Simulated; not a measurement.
# HfO3 (quintet): from a generated start to a stationary point

Aim: relax a generated start of HfO3 (quintet) and see which bonds hold.

Method: UKS PBE0/def2-TZVP; program: unnamed code, Gaussian basis.

## (1) Where the work starts

4 atoms, charge 0, spin multiplicity 5.

Atoms are counted from 1 here; the program's logs count them from 0.

Bond lengths: Hf1–O2 2.102 Å, Hf1–O3 2.102 Å, Hf1–O4 2.102 Å. Angles: O2–Hf1–O3 111.3°, O2–Hf1–O4 111.3°, O3–Hf1–O4 111.3°.

Coordinates:

```xyz
4
HfO3
Hf    0.0000    0.0000   -0.1341
O     2.0048   -0.0003    0.4989
O    -1.0022    1.7364    0.4989
O    -1.0027   -1.7361    0.4989
```

The start was built by rule and, where that kept it together, relaxed with GFN2-xTB. Sticks and bond lists go by distance. No spin-orbit coupling is included. Elements past krypton take def2 core potentials. 

## (2) Relaxation

Contents of in.yaml:

```yaml
crystal:
  periodic: [false, false, false]
  atoms:
    - {symbol: Hf, position_ang: [0.000000, 0.000000, -0.134148]}
    - {symbol: O, position_ang: [2.004836, -0.000291, 0.498852]}
    - {symbol: O, position_ang: [-1.002166, 1.736384, 0.498852]}
    - {symbol: O, position_ang: [-1.002670, -1.736093, 0.498852]}
basis:
  gaussian: {orbitals: def2-TZVP}
magnetization: {spin_polarized: true, initial_magnetization: 4}
hamiltonian: {xc: pbe0}
relax: {f_tol: 0.004, max_steps: 80}
```

Command:

```bash
dft run in.yaml --threads 1 --pin off --events-out ev --progress --plain --max-ram 2176MiB
```

Output:

```text
Functional definition: PBE0
  name "PBE0"
  cite "Adamo & Barone, J. Chem. Phys. 110, 6158 (1999) doi:10.1063/1.478522"
  cite "Perdew, Burke & Ernzerhof, Phys. Rev. Lett. 77, 3865 (1996) doi:10.1103/PhysRevLett.77.3865"
  parent pbe
  parameter a = 0.25
  parameter kappa = 0.804
  parameter beta = 0.06672455060314922
  exchange = (1 - a)*pbe_x(kappa = kappa, mu = beta*pi^2/3) + a*exact_x
  correlation = pbe_c(beta = beta)
846 factors; their error is unknown
mean field evaluation 1: about -7430.9216 eV, gradient 4.0e1 eV
mean field evaluation 2: about -7366.2652 eV, gradient 1.4e2 eV
mean field evaluation 4: about -7438.0025 eV, gradient 5.0e0 eV
mean field evaluation 8: about -7439.0086 eV, gradient 1.5e0 eV
mean field evaluation 16: about -7439.0634 eV, gradient 8.4e-3 eV
mean field evaluation 32: about -7439.0634 eV, gradient 1.3e-5 eV
mean field evaluation 64: about -7439.0634 eV, gradient 7.7e-6 eV
mean field -7439.08016298 eV, -273.3811535999 hartree, gradient 1.8e-7 eV, S^2 6.013306; 8 other end points of the search recorded, 0 dependent functions left out
the calculation of the forces begins
reference -7439.08020628 eV, -273.3811551911 hartree; 20, 16 occupied and 113, 117 virtual orbitals, 846 factors
relax step   1: F+E_penalty+E_count = -7439.08016298 eV  Δ(F+E_penalty+E_count) = +0.000e0 eV  max|allowed force component| = 2.567e0 eV/Å  Δτ_max = 0.0000 Å  (449 SCF iters, accepted)
these checks for a lower state are left out or cut short: starts, cluster_reference, orbital_swaps, neighbouring_geometries, increment
846 factors; their error is unknown
mean field evaluation 96: about -7439.6384 eV, gradient 1.3e-1 eV
mean field -7439.66366902 eV, -273.4025970514 hartree, gradient 7.8e-6 eV, S^2 6.014389; 0 other end points of the search recorded, 0 dependent functions left out
the calculation of the forces begins
reference -7439.66371763 eV, -273.4025988375 hartree; 20, 16 occupied and 113, 117 virtual orbitals, 846 factors
relax step   2: F+E_penalty+E_count = -7439.66366902 eV  Δ(F+E_penalty+E_count) = -5.835e-1 eV  max|allowed force component| = 4.688e-1 eV/Å  Δτ_max = 0.1905 Å  (108 SCF iters, accepted)
these checks for a lower state are left out or cut short: starts, cluster_reference, orbital_swaps, neighbouring_geometries, increment
846 factors; their error is unknown
mean field -7439.74889104 eV, -273.4057289027 hartree, gradient 2.2e-7 eV, S^2 6.013415; 0 other end points of the search recorded, 0 dependent functions left out
the calculation of the forces begins
reference -7439.74893844 eV, -273.4057306447 hartree; 20, 16 occupied and 113, 117 virtual orbitals, 846 factors
relax step   3: F+E_penalty+E_count = -7439.74889104 eV  Δ(F+E_penalty+E_count) = -8.522e-2 eV  max|allowed force component| = 3.004e-1 eV/Å  Δτ_max = 0.1357 Å  (125 SCF iters, accepted)
these checks for a lower state are left out or cut short: starts, cluster_reference, orbital_swaps, neighbouring_geometries, increment
846 factors; their error is unknown
mean field evaluation 128: about -7439.3226 eV, gradient 5.2e1 eV
mean field -7439.77539875 eV, -273.4067030433 hartree, gradient 2.3e-7 eV, S^2 6.013420; 0 other end points of the search recorded, 0 dependent functions left out
the calculation of the forces begins
reference -7439.77544601 eV, -273.4067047798 hartree; 20, 16 occupied and 113, 117 virtual orbitals, 846 factors
relax step   4: F+E_penalty+E_count = -7439.77539875 eV  Δ(F+E_penalty+E_count) = -2.651e-2 eV  max|allowed force component| = 6.227e-2 eV/Å  Δτ_max = 0.1381 Å  (130 SCF iters, accepted)
these checks for a lower state are left out or cut short: starts, cluster_reference, orbital_swaps, neighbouring_geometries, increment
846 factors; their error is unknown
mean field evaluation 160: about -7439.7758 eV, gradient 7.6e-7 eV
mean field -7439.77578367 eV, -273.4067171886 hartree, gradient 7.6e-7 eV, S^2 6.013511; 0 other end points of the search recorded, 0 dependent functions left out
the calculation of the forces begins
reference -7439.77583101 eV, -273.4067189286 hartree; 20, 16 occupied and 113, 117 virtual orbitals, 846 factors
relax step   5: F+E_penalty+E_count = -7439.77578367 eV  Δ(F+E_penalty+E_count) = -3.849e-4 eV  max|allowed force component| = 1.488e-2 eV/Å  Δτ_max = 0.0104 Å  (127 SCF iters, accepted)
these checks for a lower state are left out or cut short: starts, cluster_reference, orbital_swaps, neighbouring_geometries, increment
846 factors; their error is unknown
mean field -7439.77579920 eV, -273.4067177593 hartree, gradient 5.1e-6 eV, S^2 6.013493; 0 other end points of the search recorded, 0 dependent functions left out
the calculation of the forces begins
reference -7439.77584653 eV, -273.4067194986 hartree; 20, 16 occupied and 113, 117 virtual orbitals, 846 factors
relax step   6: F+E_penalty+E_count = -7439.77579920 eV  Δ(F+E_penalty+E_count) = -1.553e-5 eV  max|allowed force component| = 2.384e-5 eV/Å  Δτ_max = 0.0007 Å  (70 SCF iters, accepted)
846 factors; their error is unknown
mean field evaluation 192: about -7439.7758 eV, gradient 4.1e-4 eV
mean field -7439.77579920 eV, -273.4067177593 hartree, gradient 5.1e-6 eV, S^2 6.013493; 7 other end points of the search recorded, 0 dependent functions left out
the calculation of the forces begins
reference -7439.77584653 eV, -273.4067194986 hartree; 20, 16 occupied and 113, 117 virtual orbitals, 846 factors
Total energy: -7439.77584653 eV, -273.4067194986 hartree
Atom 0 at    -0.000009    -0.000001     0.340616 Å, force    -0.000001     0.000000    -0.000024 eV/Å
Atom 1 at     1.974708    -0.000285     0.340596 Å, force    -0.000018     0.000000     0.000008 eV/Å
Atom 2 at    -0.987100     1.710308     0.340597 Å, force     0.000009    -0.000021     0.000008 eV/Å
Atom 3 at    -0.987599    -1.710022     0.340599 Å, force     0.000009     0.000021     0.000008 eV/Å
Dipole moment:    -0.000015     0.000000     0.000006 e Å
```

It took 99 s on 1 thread of Intel Xeon 6975P-C, shared host; peak memory 0.41 GiB.

Energy and force along the way:

| step | energy from step 1 (eV) | largest force component (eV/Å) |
| --- | --- | --- |
| 1 | 0.0000 | 2.5666 |
| 2 | -0.5835 | 0.4688 |
| 3 | -0.6687 | 0.3004 |
| 4 | -0.6952 | 0.0623 |
| 5 | -0.6956 | 0.0149 |
| 6 | -0.6956 | 0.0000 |

Bond lengths before and after, largest changes first:

| bond | before (Å) | after (Å) | change (Å) |
| --- | --- | --- | --- |
| Hf1–O2 | 2.102 | 1.975 | -0.128 |
| Hf1–O4 | 2.102 | 1.975 | -0.128 |
| Hf1–O3 | 2.102 | 1.975 | -0.128 |

Mulliken charges at the end point, from the report:

```
atom  value (e)
 Hf1       1.06
  O2      -0.35
  O3      -0.35
  O4      -0.35
```

At the end: Bond lengths: Hf1–O2 1.975 Å, Hf1–O3 1.975 Å, Hf1–O4 1.975 Å. Angles: O2–Hf1–O3 120.0°, O2–Hf1–O4 120.0°, O3–Hf1–O4 120.0°.

## (3) What came out

| quantity | value |
| --- | --- |
| steps | 6 |
| energy gained | 0.696 eV |
| shift from the start (rms) | 0.275 Å |
| total energy | -7439.7758 eV |
| dipole moment | 0.00 D |
| ⟨S²⟩ | 6.013 |

What this shows: The bonds of the start are those of the end. Hf1–O2 went from 2.102 to 1.975 Å. No vibrations were run, so this is a stationary point, not a proven minimum, and this spin need not be the ground state's.
